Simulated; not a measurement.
# ScGa3: candidate structures, part 2 of 3

Which of 2 starting structures gives the lowest energy for ScGa3? Each is relaxed alike.

DFT PBE, scalar-relativistic, plane waves, PAW. The steps go on from the part before.

## Step 6: Rough relaxation on the coarse mesh (candidate B)

input.yaml

```yaml
crystal:
  lattice:
    - [5.8401174764, 0.0, 0.0]
    - [-2.9200587382, 5.0576900956, 0.0]
    - [0.0, 0.0, 4.68759536]
  atoms:
    - { symbol: Sc, position: [0.3333333333, 0.6666666667, 0.25] }
    - { symbol: Sc, position: [0.6666666667, 0.3333333333, 0.75] }
    - { symbol: Ga, position: [0.833, 0.666, 0.25] }
    - { symbol: Ga, position: [0.167, 0.833, 0.75] }
    - { symbol: Ga, position: [0.334, 0.167, 0.25] }
    - { symbol: Ga, position: [0.167, 0.334, 0.75] }
    - { symbol: Ga, position: [0.833, 0.167, 0.25] }
    - { symbol: Ga, position: [0.666, 0.833, 0.75] }
basis:
  ecutwfc: 420
kpoints:
  mp_grid: { grid: [3, 3, 4] }
hamiltonian:
  xc: pbe
scf:
  occupations: { method: gaussian, width: 0.1 }
  lower_state_search: "off"
output:
  forces: true
  stress: true
  eigenvalues: true
relax:
  adjacent_minimum: "off"
  f_tol: 0.04
  max_steps: 70
  cell: { stress_tol: 0.4 }
```

The run is started by

```console
dft run input.yaml --threads 1 --pin off --max-ram 2560MiB --backend cpu --events-out ev --progress --plain --runs-dir out
```

Output:

```text
Warning: RAYON_NUM_THREADS=1 ignored (pool sized by the plan → 1); use --threads N
Engine: dft, x86_64-unknown-linux-gnu
Pseudopotentials: kind: paw
Pseudopotential: Sc, paw, valence charge 11, recommended cutoff 420 eV (normal), Sc.paw
Pseudopotential: Ga, paw, valence charge 13, recommended cutoff 420 eV (normal), Ga.paw
Functional definition: PBE
  parameter kappa = 0.804
  parameter beta = 0.06672455060314922
  exchange = pbe_x(kappa = kappa, mu = beta*pi^2/3)
  correlation = pbe_c(beta = beta)
Crystal: 8 atoms, lattice volume = 138.460 Å³
Basis set: ecut = 420 eV, 2691 PW (Γ), exchange–correlation on 80×80×64 points (8 copies of the dense FFT grid, shifted against one another)
Bands: 60, of which v1, the nominal top of the filled ones, is band 50 counted from 1 (49 counted from 0)
Symmetry: 24 space group operations
Space group: P63/mmc (ITA 194), of the structure as read, at distance tolerance 5.2e-5 Å
k-points: 9 of 36
Non-local potential: Sc, projectors of the file, l = 0: 3, l = 1: 2, l = 2: 3, l = 3: 1
Non-local potential: Ga, projectors of the file, l = 0: 2, l = 1: 2, l = 2: 3, l = 3: 1
PAW form: soft (Blöchl's): semilocal exchange-correlation on the pseudo side does not see the compensation charge
PAW one-centre angular grid: Sc, 590 points (default); XC on 64 Gauss nodes
PAW one-centre angular grid: Ga, 590 points (default); XC on 64 Gauss nodes
Initial density: superposition of atomic densities (neutral atoms: chi_scale 0, normalization atom), corrected by the library's trained network
Initial wavefunctions: pseudopotential atomic-orbital guess
Functional: x = pbe(κ = 0.804, μ = 0.2195149727645171), c = pbe(β = 0.06672455060314922)
SCF iter   1: F=—  HF=-26973.184905 eV  |F-HF|=—  |Δ(HF+E_count)|=         —  Δρ=3.24e-3  dr2=8.41e-3  ethr=1.77e-3  ⟨swp⟩=5.8  Hψ=2132  notcnv=0
preconditioner: auto → Resta (q_TF=auto, 2.584 Å⁻¹)  ε∞=4.8  [insulator: Δε(μ)=0.170 eV  Ē_g=15.767 eV  σ=0.100 eV  W_gap=0.63  n_scr=44 (ndim 8)  ℏωp=30.9 eV  f_vac=0.000  D(μ)=1.53/eV (n_scr^D=8)  ε∞_Penn≈4.8]
SCF iter   2: F=—  HF=-26973.184311 eV  |F-HF|=—  |Δ(HF+E_count)|=   5.94e-4  Δρ=1.84e-3  dr2=2.95e-3  ethr=8.41e-6  ⟨swp⟩=1.0  Hψ=621  notcnv=0
SCF iter   3: F=—  HF=-26973.184467 eV  |F-HF|=—  |Δ(HF+E_count)|=   1.56e-4  Δρ=2.35e-4  dr2=5.47e-5  ethr=2.95e-6  ⟨swp⟩=2.0  Hψ=954  notcnv=0
SCF iter   4: F=—  HF=-26973.184424 eV  |F-HF|=—  |Δ(HF+E_count)|=   4.31e-5  Δρ=1.31e-4  dr2=1.56e-5  ethr=5.47e-8  ⟨swp⟩=2.0  Hψ=882  notcnv=0
SCF iter   5: F=—  HF=-26973.184410 eV  |F-HF|=—  |Δ(HF+E_count)|=   1.44e-5  Δρ=2.51e-5  dr2=6.24e-7  ethr=1.56e-8  ⟨swp⟩=2.0  Hψ=886  notcnv=0
SCF iter   6: F=-26973.184410 eV  HF=-26973.184410 eV  |F-HF|=1.46e-8  |Δ(HF+E_count)|=   5.39e-8  Δρ=7.87e-6  dr2=6.27e-8  ethr=1.00e-10  ⟨swp⟩=7.9  Hψ=2279  notcnv=0
SCF 1 converged in 6 iterations: F = -26973.184410 eV  dr2 = 6.27e-8
relax step   1: F+E_penalty+E_count = -26973.18440962 eV  Δ(F+E_penalty+E_count) = +0.000e0 eV  max|allowed force component| = 4.535e-1 eV/Å  Δτ_max = 0.0000 Å  P = +1.469 GPa  Ω = 138.460 Å³  (6 SCF iters, dr2 threshold 1.00e-7 eV, accepted)
Crystal: 8 atoms, lattice volume = 143.017 Å³
Basis set: ecut = 420 eV, 2817 PW (Γ), exchange–correlation on 80×80×64 points (8 copies of the dense FFT grid, shifted against one another)
Initial density: handed on by an earlier stage of this run
Initial wavefunctions: those handed on with the density
iter 1 solved again at ethr=1.49e-4 eV; its pass at ethr=3.10e-3 eV (dr2=1.49e-1 eV) is discarded
SCF iter   1: F=—  HF=-26973.409236 eV  |F-HF|=—  |Δ(HF+E_count)|=         —  Δρ=9.03e-3  dr2=1.50e-1  ethr=1.49e-4  ⟨swp⟩=1.0  Hψ=2888  notcnv=0
preconditioner: auto → Resta (q_TF=auto, 2.570 Å⁻¹)  ε∞=4.7  [insulator: Δε(μ)=0.346 eV  Ē_g=15.848 eV  σ=0.100 eV  W_gap=0.65  n_scr=44 (ndim 8)  ℏωp=30.4 eV  f_vac=0.000  D(μ)=2.60/eV (n_scr^D=8)  ε∞_Penn≈4.7]
SCF iter   2: F=—  HF=-26973.386753 eV  |F-HF|=—  |Δ(HF+E_count)|=   2.25e-2  Δρ=4.69e-3  dr2=3.71e-2  ethr=1.49e-4  ⟨swp⟩=2.0  Hψ=646  notcnv=0
SCF iter   3: F=—  HF=-26973.381355 eV  |F-HF|=—  |Δ(HF+E_count)|=   5.40e-3  Δρ=9.24e-4  dr2=9.21e-4  ethr=3.71e-5  ⟨swp⟩=3.0  Hψ=949  notcnv=0
SCF iter   4: F=—  HF=-26973.380635 eV  |F-HF|=—  |Δ(HF+E_count)|=   7.20e-4  Δρ=4.94e-4  dr2=2.92e-4  ethr=9.21e-7  ⟨swp⟩=2.7  Hψ=1144  notcnv=0
SCF iter   5: F=—  HF=-26973.380509 eV  |F-HF|=—  |Δ(HF+E_count)|=   1.27e-4  Δρ=1.20e-4  dr2=2.90e-5  ethr=2.92e-7  ⟨swp⟩=2.0  Hψ=928  notcnv=0
SCF iter   6: F=—  HF=-26973.380507 eV  |F-HF|=—  |Δ(HF+E_count)|=   1.56e-6  Δρ=2.72e-5  dr2=9.96e-7  ethr=2.90e-8  ⟨swp⟩=2.0  Hψ=636  notcnv=0
SCF iter   7: F=-26973.380507 eV  HF=-26973.380507 eV  |F-HF|=1.14e-9  |Δ(HF+E_count)|=   2.21e-7  Δρ=5.87e-6  dr2=4.21e-8  ethr=8.00e-10  ⟨swp⟩=7.1  Hψ=2396  notcnv=0
SCF 2 converged in 7 iterations: F = -26973.380507 eV  dr2 = 4.21e-8
relax step   2: F+E_penalty+E_count = -26973.38050718 eV  Δ(F+E_penalty+E_count) = -1.961e-1 eV  max|allowed force component| = 1.607e-1 eV/Å  Δτ_max = 0.0851 Å  P = -1.220 GPa  Ω = 143.017 Å³  energy of the carried Pulay correction = -1.495e-3 eV  (7 SCF iters, dr2 threshold 8.00e-7 eV, accepted)
Crystal: 8 atoms, lattice volume = 141.868 Å³
Basis set: ecut = 420 eV, 2781 PW (Γ), exchange–correlation on 80×80×64 points (8 copies of the dense FFT grid, shifted against one another)
iter 1 solved again at ethr=4.23e-6 eV; its pass at ethr=3.10e-3 eV (dr2=4.23e-3 eV) is discarded
SCF iter   1: F=—  HF=-26973.416504 eV  |F-HF|=—  |Δ(HF+E_count)|=         —  Δρ=1.43e-3  dr2=4.48e-3  ethr=4.23e-6  ⟨swp⟩=2.0  Hψ=2811  notcnv=0
preconditioner: auto → Resta (q_TF=auto, 2.574 Å⁻¹)  ε∞=4.8  [insulator: Δε(μ)=0.274 eV  Ē_g=15.727 eV  σ=0.100 eV  W_gap=0.65  n_scr=44 (ndim 8)  ℏωp=30.5 eV  f_vac=0.000  D(μ)=2.60/eV (n_scr^D=8)  ε∞_Penn≈4.8]
SCF iter   2: F=—  HF=-26973.415599 eV  |F-HF|=—  |Δ(HF+E_count)|=   9.05e-4  Δρ=8.03e-4  dr2=1.38e-3  ethr=4.23e-6  ⟨swp⟩=1.8  Hψ=569  notcnv=0
SCF iter   3: F=—  HF=-26973.415330 eV  |F-HF|=—  |Δ(HF+E_count)|=   2.69e-4  Δρ=2.09e-4  dr2=6.15e-5  ethr=1.38e-6  ⟨swp⟩=2.0  Hψ=978  notcnv=0
SCF iter   4: F=—  HF=-26973.415203 eV  |F-HF|=—  |Δ(HF+E_count)|=   1.27e-4  Δρ=1.20e-4  dr2=2.24e-5  ethr=6.15e-8  ⟨swp⟩=2.2  Hψ=1010  notcnv=0
SCF iter   5: F=—  HF=-26973.415199 eV  |F-HF|=—  |Δ(HF+E_count)|=   3.92e-6  Δρ=2.86e-5  dr2=2.32e-6  ethr=2.24e-8  ⟨swp⟩=2.0  Hψ=918  notcnv=0
SCF iter   6: F=-26973.415199 eV  HF=-26973.415199 eV  |F-HF|=1.63e-7  |Δ(HF+E_count)|=   4.80e-7  Δρ=1.04e-5  dr2=2.72e-7  ethr=8.00e-10  ⟨swp⟩=7.1  Hψ=2389  notcnv=0
SCF 3 converged in 6 iterations: F = -26973.415199 eV  dr2 = 2.72e-7
relax step   3: F+E_penalty+E_count = -26973.41519880 eV  Δ(F+E_penalty+E_count) = -3.469e-2 eV  max|allowed force component| = 5.240e-2 eV/Å  Δτ_max = 0.0065 Å  P = -0.572 GPa  Ω = 141.868 Å³  energy of the carried Pulay correction = -1.122e-3 eV  (6 SCF iters, dr2 threshold 8.00e-7 eV, accepted)
Crystal: 8 atoms, lattice volume = 140.740 Å³
Basis set: ecut = 420 eV, 2745 PW (Γ), exchange–correlation on 80×80×64 points (8 copies of the dense FFT grid, shifted against one another)
iter 1 solved again at ethr=2.42e-6 eV; its pass at ethr=3.10e-3 eV (dr2=2.42e-3 eV) is discarded
SCF iter   1: F=—  HF=-26973.419471 eV  |F-HF|=—  |Δ(HF+E_count)|=         —  Δρ=8.11e-4  dr2=2.26e-3  ethr=2.42e-6  ⟨swp⟩=2.2  Hψ=2426  notcnv=0
preconditioner: auto → Resta (q_TF=auto, 2.577 Å⁻¹)  ε∞=4.8  [insulator: Δε(μ)=0.263 eV  Ē_g=15.746 eV  σ=0.100 eV  W_gap=0.65  n_scr=44 (ndim 8)  ℏωp=30.7 eV  f_vac=0.000  D(μ)=2.59/eV (n_scr^D=8)  ε∞_Penn≈4.8]
SCF iter   2: F=—  HF=-26973.419086 eV  |F-HF|=—  |Δ(HF+E_count)|=   3.85e-4  Δρ=3.95e-4  dr2=4.84e-4  ethr=2.26e-6  ⟨swp⟩=1.9  Hψ=577  notcnv=0
SCF iter   3: F=—  HF=-26973.418930 eV  |F-HF|=—  |Δ(HF+E_count)|=   1.56e-4  Δρ=9.57e-5  dr2=1.44e-5  ethr=4.84e-7  ⟨swp⟩=2.7  Hψ=921  notcnv=0
SCF iter   4: F=—  HF=-26973.418924 eV  |F-HF|=—  |Δ(HF+E_count)|=   5.32e-6  Δρ=6.59e-5  dr2=4.83e-6  ethr=1.44e-8  ⟨swp⟩=2.9  Hψ=1233  notcnv=0
SCF iter   5: F=—  HF=-26973.418924 eV  |F-HF|=—  |Δ(HF+E_count)|=   2.71e-7  Δρ=1.79e-5  dr2=8.43e-7  ethr=4.83e-9  ⟨swp⟩=2.0  Hψ=918  notcnv=0
SCF iter   6: F=-26973.418924 eV  HF=-26973.418924 eV  |F-HF|=1.13e-7  |Δ(HF+E_count)|=   2.61e-7  Δρ=7.23e-6  dr2=1.24e-7  ethr=8.00e-10  ⟨swp⟩=6.3  Hψ=2363  notcnv=0
SCF 4 converged in 6 iterations: F = -26973.418924 eV  dr2 = 1.24e-7
relax step   4: F+E_penalty+E_count = -26973.41892362 eV  Δ(F+E_penalty+E_count) = -3.725e-3 eV  max|allowed force component| = 8.909e-4 eV/Å  Δτ_max = 0.0046 Å  P = +0.053 GPa  Ω = 140.740 Å³  energy of the carried Pulay correction = -7.542e-4 eV  (6 SCF iters, dr2 threshold 8.00e-7 eV, accepted)
Basis set: ecut = 420 eV, 2745 PW (Γ), exchange–correlation on 90×90×60 points (8 copies of the dense FFT grid, shifted against one another)
Initial wavefunctions: pseudopotential atomic-orbital guess (no wavefunctions were taken with the density)
iter 1 solved again at ethr=2.37e-8 eV; its pass at ethr=3.10e-3 eV (dr2=2.37e-5 eV) is discarded
SCF iter   1: F=—  HF=-26973.416754 eV  |F-HF|=—  |Δ(HF+E_count)|=         —  Δρ=7.36e-4  dr2=1.68e-5  ethr=2.37e-8  ⟨swp⟩=2.9  Hψ=3125  notcnv=0
preconditioner: auto → Resta (q_TF=auto, 2.577 Å⁻¹)  ε∞=4.8  [insulator: Δε(μ)=0.265 eV  Ē_g=15.764 eV  σ=0.100 eV  W_gap=0.64  n_scr=44 (ndim 8)  ℏωp=30.7 eV  f_vac=0.000  D(μ)=2.57/eV (n_scr^D=8)  ε∞_Penn≈4.8]
SCF iter   2: F=—  HF=-26973.418922 eV  |F-HF|=—  |Δ(HF+E_count)|=   2.17e-3  Δρ=3.73e-4  dr2=4.30e-6  ethr=1.68e-8  ⟨swp⟩=1.0  Hψ=540  notcnv=0
SCF iter   3: F=—  HF=-26973.419656 eV  |F-HF|=—  |Δ(HF+E_count)|=   7.34e-4  Δρ=7.47e-6  dr2=3.27e-8  ethr=4.30e-9  ⟨swp⟩=1.0  Hψ=540  notcnv=0
iter 4 did not close the SCF: its close was put off for the readings that it lacked (scf_convergence_deferred on its scf_iter line)
SCF iter   4: F=-26973.419656 eV  HF=-26973.419656 eV  |F-HF|=7.82e-10  |Δ(HF+E_count)|=   2.53e-8  Δρ=1.44e-6  dr2=1.15e-9  ethr=3.27e-11  ⟨swp⟩=2.0  Hψ=918  notcnv=0
iter 5 did not close the SCF: its close was put off for the readings that it lacked (scf_convergence_deferred on its scf_iter line)
SCF iter   5: F=-26973.419656 eV  HF=-26973.419656 eV  |F-HF|=8.73e-11  |Δ(HF+E_count)|=   1.26e-9  Δρ=4.94e-7  dr2=1.93e-10  ethr=1.15e-12  ⟨swp⟩=2.0  Hψ=920  notcnv=0
SCF iter   6: F=-26973.419656 eV  HF=-26973.419656 eV  |F-HF|=0.00e0  |Δ(HF+E_count)|=  1.09e-10  Δρ=6.97e-8  dr2=5.62e-12  ethr=1.00e-12  ⟨swp⟩=2.2  Hψ=1364  notcnv=0
SCF 5 converged in 6 iterations: F = -26973.419656 eV  dr2 = 5.62e-12
relax step   5: F+E_penalty+E_count = -26973.41965613 eV  Δ(F+E_penalty+E_count) = -7.325e-4 eV  max|allowed force component| = 7.153e-4 eV/Å  Δτ_max = 0.0000 Å  P = +0.049 GPa  Ω = 140.740 Å³  stress off target by 1.55e-1 GPa  SCF on the basis re-selected at this cell (its energy is not comparable with the rows above)  (6 SCF iters)
basis re-selected at this cell: Δ(F+E_penalty+E_count) = -7.325e-4 eV, ΔP = -0.004 GPa vs the last step (what re-selecting the basis moved, of the pressure what is left beyond the Pulay correction that the steps carried, after the strain that the cell walked since its last selection, with what the two solves' SCF thresholds leave and, on support functions, any second-order correction that the steps lacked; it is no measure of the basis error at this ecutwfc). The dense FFT grid was sized anew with the basis: this SCF ran on 45×45×30 points, the steps before it on 40×40×32, so part of this shift can come from that change (see relax.cell in the input reference). This SCF's stress stands 1.55e-1 GPa from its target on what of the cell is left free (relax.cell.stress_tol is 4.00e-1 GPa) and its largest allowed force component is 7.15e-4 eV/Å (relax.f_tol is 4.00e-2 eV/Å): within both
SCF converged after 6 iterations
Free energy (F): -26973.419656 eV
Harris-Foulkes:  -26973.419656 eV  (|F-HF|=0.00e0)
Internal energy: -26973.406781 eV  (E = F + TS)
E sigma→0 (E₀):  -26973.413218 eV
Entropy (-TS):   -0.012875 eV (-1.609 meV/atom)
Fermi energy:    11.477943 eV
--- Per-component energies (eV) ---
  E_band       = -372.059798
  E_kinetic    = 1220.548307
  E_local      = -11936.558911  (includes V_loc(G=0)·N_el)
  E_nonlocal   = 2702.727607
  E_hartree    = 5466.504441
  E_xc         = -629.294781
  E_vxc        = -613.929235  (∫ρ·V_xc dr)
  E_paw        = -13831.141985  (= ΣΔE_a)
  E_vpaw       = -2677.855886  (= ΣTr[D̂ρ^β])
  E_aug_tail   = -0.000609  (compensation charges beyond the density's cutoff)
  E_ewald      = -9966.190850
  E_smearing   = -0.012875  (= −TS)
  E_closure    = -0.000000  (closes the sum)
  Σ components = -26973.419656   (vs F -26973.419656, Δ=0.00e0)
--- Forces (eV/Å), atoms counted from 1 ---
  atom   1  Sc     0.00000000    -0.00000000     0.00000000
  atom   2  Sc     0.00000000     0.00000000     0.00000000
  atom   3  Ga     0.00000000     0.00071526     0.00000000
  atom   4  Ga    -0.00061943     0.00035763     0.00000000
  atom   5  Ga    -0.00061943    -0.00035763     0.00000000
  atom   6  Ga    -0.00000000    -0.00071526     0.00000000
  atom   7  Ga     0.00061943    -0.00035763     0.00000000
  atom   8  Ga     0.00061943     0.00035763     0.00000000
  max |Σ_I F_I| component: 3.94e-17 eV/Å
--- Stress (GPa, compression-positive) ---
       -0.004016       0.000000       0.000000
        0.000000      -0.004016       0.000000
        0.000000       0.000000       0.155481
  P = ⅓ Tr σ = 0.0491 GPa (0.491 kbar)
--- Band table (eV; the first three rows and the last of 9) ---
  k-point 0: bands = ["-38.0826", "-38.0798", "-16.7708", "-16.7555", "-16.7512", "-16.7512", "-16.7318", "-16.7318", "-3.4932", "-3.4847", "-3.4723", "-3.4723", "-3.4149", "-3.4077", "-3.3881", "-3.3881", "-3.3606", "-3.3606", "-3.3511", "-3.3441", "-3.3441", "-3.2522", "-3.2522", "-3.2358", "-3.2181", "-3.2181", "-3.2052", "-3.1907", "-3.1907", "-3.1869", "-3.1869", "-3.1286", "-3.1286", "-3.1210", "-3.1057", "-3.1057", "-3.0850", "-3.0184", "0.6008", "5.0361", "5.0361", "6.5283", "7.0128", "7.0325", "7.0325", "8.4948", "10.2709", "11.2391", "11.2391", "11.5777", "11.5777", "12.5168", "12.5168", "13.0245", "13.4726", "13.4726", "13.9261", "13.9261", "14.3235", "14.7608"]
  k-point 1: bands = ["-38.0820", "-38.0801", "-16.7740", "-16.7632", "-16.7478", "-16.7478", "-16.7341", "-16.7341", "-3.5008", "-3.4633", "-3.4498", "-3.4498", "-3.4264", "-3.4264", "-3.3839", "-3.3617", "-3.3604", "-3.3604", "-3.3586", "-3.3586", "-3.3311", "-3.3200", "-3.2300", "-3.2300", "-3.2189", "-3.2189", "-3.1978", "-3.1978", "-3.1799", "-3.1799", "-3.1781", "-3.1542", "-3.1542", "-3.1262", "-3.0885", "-3.0692", "-3.0628", "-3.0628", "1.0946", "4.8183", "5.4487", "5.4487", "7.2224", "7.2224", "7.5179", "8.5295", "9.3448", "9.3448", "10.2487", "10.2487", "12.1055", "13.1822", "13.1822", "13.2089", "13.9287", "13.9287", "13.9655", "14.2711", "14.2711", "14.6900"]
  k-point 2: bands = ["-38.0809", "-38.0809", "-16.7740", "-16.7740", "-16.7403", "-16.7403", "-16.7403", "-16.7403", "-3.4522", "-3.4522", "-3.4280", "-3.4280", "-3.4280", "-3.4280", "-3.4102", "-3.4102", "-3.3776", "-3.3776", "-3.3776", "-3.3776", "-3.2481", "-3.2481", "-3.2481", "-3.2481", "-3.2306", "-3.2306", "-3.2262", "-3.2262", "-3.1810", "-3.1810", "-3.1810", "-3.1810", "-3.0954", "-3.0954", "-3.0805", "-3.0805", "-3.0805", "-3.0805", "2.5566", "2.5566", "6.6016", "6.6016", "6.6016", "6.6016", "8.5797", "8.5797", "8.8390", "8.8390", "8.8390", "8.8390", "12.3412", "12.3412", "13.6284", "13.6284", "13.6284", "13.6284", "13.7239", "13.7239", "14.7396", "14.7396"]
  k-point 8: bands = ["-38.0809", "-38.0809", "-16.7781", "-16.7781", "-16.7414", "-16.7414", "-16.7372", "-16.7372", "-3.4327", "-3.4327", "-3.4130", "-3.4130", "-3.4099", "-3.4099", "-3.3754", "-3.3754", "-3.3423", "-3.3423", "-3.3170", "-3.3170", "-3.2612", "-3.2612", "-3.2591", "-3.2591", "-3.2478", "-3.2478", "-3.2034", "-3.2034", "-3.1978", "-3.1978", "-3.1879", "-3.1879", "-3.1760", "-3.1760", "-3.1218", "-3.1218", "-3.0867", "-3.0867", "3.4673", "3.4673", "4.6999", "4.6999", "5.3673", "5.3673", "9.4442", "9.4442", "10.0531", "10.0531", "10.5064", "10.5064", "12.7692", "12.7692", "12.9425", "12.9425", "13.3667", "13.3667", "13.7491", "13.7491", "14.9552", "14.9552"]
--- Relaxed structure (4 steps of the walk, 4 accepted, 1 SCFs on fresh bases) ---
  F+E_penalty+E_count = -26973.41965613 eV   max|allowed force component| = 7.153e-4 eV/Å   (the final SCF, on the basis selected at the relaxed cell)
  cell:  # Å, volume = 140.7405 Å³
    - [6.03290223647048, 0.0, 0.0]
    - [-3.01645111823524, 5.224646595331391, 0.0]
    - [0.0, 0.0, 4.465147706113911]
  atoms:
    - { symbol: Sc, position: [0.33333333333333326, 0.6666666666666666, 0.24999999999999997] }
    - { symbol: Sc, position: [0.6666666666666667, 0.3333333333333332, 0.75] }
    - { symbol: Ga, position: [0.8403157627110827, 0.6806315254221654, 0.24999999999999997] }
    - { symbol: Ga, position: [0.15968423728891712, 0.8403157627110825, 0.75] }
    - { symbol: Ga, position: [0.31936847457783446, 0.15968423728891715, 0.24999999999999997] }
    - { symbol: Ga, position: [0.15968423728891715, 0.3193684745778343, 0.75] }
    - { symbol: Ga, position: [0.8403157627110827, 0.15968423728891717, 0.24999999999999997] }
    - { symbol: Ga, position: [0.6806315254221655, 0.8403157627110825, 0.75] }
```

It took 27 s on 1 thread of Intel Xeon Platinum 8259CL at 2.50GHz (Skylake/Cascade Lake), shared host; peak memory 0.47 GiB.

Relaxation path:

| step | E - E(step 1) (eV/cell) | largest force component (eV/Å) | pressure (GPa) | volume (Å³) |
| --- | --- | --- | --- | --- |
| 1 | 0.0000 | 0.4535 | 1.47 | 138.46 |
| 2 | -0.1961 | 0.1607 | -1.22 | 143.02 |
| 3 | -0.2308 | 0.0524 | -0.57 | 141.87 |
| 4 | -0.2345 | 0.0009 | 0.05 | 140.74 |
| 5 | -0.2352 | 0.0007 | 0.05 | 140.74 |

Step 1 is the start. Step 5 repeats the geometry before it on a plane-wave basis chosen anew for that cell, so its energy need not be comparable with the rows above.

|  | before | after | change |
| --- | --- | --- | --- |
| a (Å) | 5.840 | 6.033 | +3.3 % |
| b (Å) | 5.840 | 6.033 | +3.3 % |
| c (Å) | 4.688 | 4.465 | -4.7 % |
| volume (Å³/atom) | 17.31 | 17.59 | +1.6 % |
| shortest distance (Å) | 2.885 | 2.787 | -3.4 % |
| space group (0.01 Å) | P6_3/mmc | P6_3/mmc | same |

The run keeps the 24 symmetry operations of the start, so it could not have lowered the symmetry.

(Continued in part 3 of 3.)
